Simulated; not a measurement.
# CaAlO4: from a guess to a relaxed structure, part 2 of 2

Where does this trial cell of CaAlO4 go when cell and atoms are let free?

DFT PBE, scalar-relativistic, plane waves, PAW. The steps go on from the part before.

### Step 5. Full relaxation

The end of the coarse run is made exact in the group found at a tolerance of 0.06 Å and reduced to its primitive cell.

input.yaml

```yaml
crystal:
  lattice:
    - [3.6300388694, 0.0, 0.0]
    - [0.0, 3.6300388694, 0.0]
    - [0.0, 0.0, 5.0746236727]
  atoms:
    - { symbol: Ca, position: [0.5, 0.5, 0.5] }
    - { symbol: Al, position: [0.0, 0.0, 0.0] }
    - { symbol: O, position: [0.5, 0.0, 0.7977182757], spin: 0.75 }
    - { symbol: O, position: [0.0, 0.5, 0.2022817243], spin: 0.75 }
    - { symbol: O, position: [0.5, 0.0, 0.2022817243], spin: 0.75 }
    - { symbol: O, position: [0.0, 0.5, 0.7977182757], spin: 0.75 }
basis:
  ecutwfc: 420
kpoints:
  mp_grid: { grid: [10, 10, 8] }
hamiltonian:
  xc: pbe
scf:
  occupations: { method: gaussian, width: 0.1 }
output:
  forces: true
  stress: true
  eigenvalues: true
  populations: true
  write_density: true
  write_potential: true
  elf: true
  volumetric_format: npy
magnetization:
  spin_polarized: true
relax:
  adjacent_minimum: "off"
  f_tol: 0.01
  max_steps: 80
  cell: { stress_tol: 0.05 }
```

Started as:

```bash
$ dft run input.yaml --threads 1 --pin off --max-ram 2560MiB --backend cpu --events-out ev --progress --plain --runs-dir out
```

Log, cut to the lines that bear on the results:

```text
Warning: RAYON_NUM_THREADS=1 ignored (pool sized by the plan → 1); use --threads N
[...]
Pseudopotentials: kind: paw
Pseudopotential: Ca, paw, valence charge 10, recommended cutoff 420 eV (normal), Ca.paw
Pseudopotential: Al, paw, valence charge 3, recommended cutoff 420 eV (normal), Al.paw
Pseudopotential: O, paw, valence charge 6, recommended cutoff 420 eV (normal), O.paw
Functional definition: PBE
[...]
Crystal: 6 atoms, lattice volume = 66.869 Å³
Basis set: ecut = 420 eV, 1297 PW (Γ), exchange–correlation on 50×50×72 points (8 copies of the dense FFT grid, shifted against one another)
Bands: 26, of which v1, the nominal top of the filled ones, is band 19 counted from 1 (18 counted from 0)
Symmetry: 16 space group operations
Space group: P4/mmm (ITA 123), of the structure as read, at distance tolerance 4.1e-5 Å
[...]
  cell:  # Å, volume = 66.9296 Å³
    - [3.6315103094618024, 8.477612145698835e-35, 0.0]
    - [8.477612145698835e-35, 3.6315103094618024, 0.0]
    - [0.0, 0.0, 5.075088947936067]
  atoms:
    - { symbol: Ca, position: [0.5, 0.5, 0.5] }
    - { symbol: Al, position: [-2.4178871912714426e-37, -1.5543560515316449e-37, -2.225538948004076e-22] }
    - { symbol: O, position: [0.5, 1.6061679199160327e-36, 0.7983294166250312] }
    - { symbol: O, position: [-2.728758401577776e-36, 0.5, 0.2016705833749685] }
    - { symbol: O, position: [0.5, -8.808017625345991e-37, 0.2016705833749685] }
    - { symbol: O, position: [-1.8997685074275653e-36, 0.5, 0.7983294166250312] }
--- Löwdin populations: 6 sites ---
  site symbol       q [e]    m [muB]
     0     Ca      8.2455     0.0063
     1     Al      1.8498    -0.0944
     2      O      6.6396     0.7659
     3      O      6.6396     0.7659
     4      O      6.6396     0.7659
     5      O      6.6396     0.7659
  spilling = 0.009357 (of n_electrons = 37.000000)
```

It took 92 s on 1 thread of Intel Xeon 6975P-C (Granite Rapids), shared host; peak memory 0.56 GiB.

Relaxation path:

| step | E - E(step 1) (eV/cell) | largest force component (eV/Å) | pressure (GPa) | volume (Å³) |
| --- | --- | --- | --- | --- |
| 1 | 0.0000 | 0.0444 | 0.06 | 66.87 |
| 2 | 0.0002 | 0.0119 | -0.08 | 66.96 |
| 3 | 0.0000 | 0.0022 | -0.03 | 66.94 |
| 4 | -0.0003 | 0.0021 | -0.02 | 66.94 |
| 5 | -0.0003 | 0.0000 | 0.00 | 66.93 |
| 6 | -0.0004 | 0.0000 | 0.00 | 66.93 |

Step 1 is the start. Steps 4, 6 each repeat the geometry before them on a plane-wave basis chosen anew, so the energy can jump there without any move.

|  | before | after | change |
| --- | --- | --- | --- |
| a (Å) | 3.630 | 3.632 | 0.0 % |
| b (Å) | 3.630 | 3.632 | 0.0 % |
| c (Å) | 5.075 | 5.075 | 0.0 % |
| volume (Å³/atom) | 11.14 | 11.15 | +0.1 % |
| shortest distance (Å) | 2.053 | 2.047 | -0.3 % |
| space group (0.01 Å) | P4/mmm | P4/mmm | same |

Forces and stress were held to the start's 16 operations: a distortion of lower symmetry was not tested.

By site:

```tsv
atom	moment in the atom's sphere (μB)	Löwdin electrons
Ca1	0.03	8.25
Al2	-0.02	1.85
O3	0.68	6.64
O4	0.68	6.64
O5	0.68	6.64
O6	0.68	6.64
```

The Löwdin counts miss 0.35 of the 37 electrons, which the atomic orbitals do not span, so they are no charges.

Density in a lattice plane of the grid's cell (edges 3.63 and 5.08 Å, at 0.000 of the third edge), which holds Al and O.

Ten even steps from '0' (0.01 e/Å³) to '9' (7.33 e/Å³):
```
000000001110000000
000000123332100000
000001246764210000
000001258985210000
000000247874200000
000000123332100000
000000001110000000
000000000000000000
000000000000000000
000000000000000000
000000000000000000
000000000000000000
000000001110000000
000000123332100000
000000247874200000
000001258985210000
000001246764210000
000000123332100000
000000001110000000
000000000000000000
```
Columns run along the first of these edges and rows up along the second, over one cell in 18 and 20 even steps from the bottom left corner. Atoms in the plane (fractional): Al at (1.00, 1.00), O at (0.50, 0.80), O at (0.50, 0.20).

ELF in the same plane.

Ten even steps from '0' (0.01) to '9' (0.84):
```
000145555555554100
001468898889886410
002579997679997520
012479985358997421
001368997679986310
000247999999974200
000135789998753100
000012456665421000
000000111111100000
000000000000000000
000000111111100000
000012456665421000
000135789998753100
000247999999974200
001368997679986310
012479985358997421
002579997679997520
001468898889886410
000145555555554100
000022221112222000
```
Columns run along the first of these edges and rows up along the second, over one cell in 18 and 20 even steps from the bottom left corner. Atoms in the plane (fractional): Al at (1.00, 1.00), O at (0.50, 0.80), O at (0.50, 0.20).

Both are smooth fields of the valence electrons: close to the nuclei they are not physical.

Spin density (up less down) in a lattice plane of the grid's cell (edges 3.63 and 5.08 Å, at 0.000 of the third edge), which holds Al and O.

Values in e/Å³, 12 rows by 8 columns:
```
 0.00  0.00  0.01  0.12  0.41  0.12  0.01  0.00
-0.01 -0.01  0.02  0.31  1.35  0.31  0.02 -0.01
-0.01  0.00  0.01  0.21  0.98  0.21  0.01  0.00
 0.00  0.00  0.01  0.11  0.30  0.11  0.01  0.00
 0.00  0.00  0.01  0.03  0.05  0.03  0.01  0.00
 0.00  0.00  0.00  0.01  0.02  0.01  0.00  0.00
 0.00  0.00  0.01  0.03  0.05  0.03  0.01  0.00
 0.00  0.00  0.01  0.11  0.30  0.11  0.01  0.00
-0.01  0.00  0.01  0.21  0.98  0.21  0.01  0.00
-0.01 -0.01  0.02  0.31  1.35  0.31  0.02 -0.01
 0.00  0.00  0.01  0.12  0.41  0.12  0.01  0.00
 0.00  0.00 -0.01 -0.01 -0.01 -0.01 -0.01  0.00
```
Columns run along the first of these edges and rows up along the second, over one cell in 8 and 12 even steps from the bottom left corner. Atoms in the plane (fractional): Al at (1.00, 1.00), O at (0.50, 0.80), O at (0.50, 0.20).

The highest ELF values outside the cores: 0.85 in the shell around O, 0.6 Å from O; 0.85 on the O–Al line, 0.7 Å from O; 0.84 beside O, off the lines to its neighbours, 0.6 Å from O.

### Step 6. Summary of results

What follows sums up all 2 parts. Changes of volume or cell count from the first structure of part 1.

| quantity | value |
| --- | --- |
| symmetry at the end (tolerance 0.05 Å) | space group P4/mmm (No. 123) |
| conventional cell | a = 3.632 Å, b = 3.632 Å, c = 5.075 Å, α = 90.00°, β = 90.00°, γ = 90.00° |
| volume | 11.15 Å³/atom |
| energy over the elements (uncorrected; H, N, O, F and Cl as molecules) | -1.54 eV/atom |
| gap on the mesh | none (metal) |
| total moment | 2.98 μB/cell |

**Reading.** The space group P4/mmm (No. 123) is kept, and the volume per atom grows by 5.4 % from the first guess. A negative formation energy is needed for stability but isn't enough; other structures and compounds were not set against it here. No finished test with a distortion of lower symmetry is shown, so the end may be a saddle point. An odd count of electrons in a cell without spin polarisation forces a partly filled band, so those cells are metals by count; spin or a larger cell could change that. Other magnetic orders were not searched.
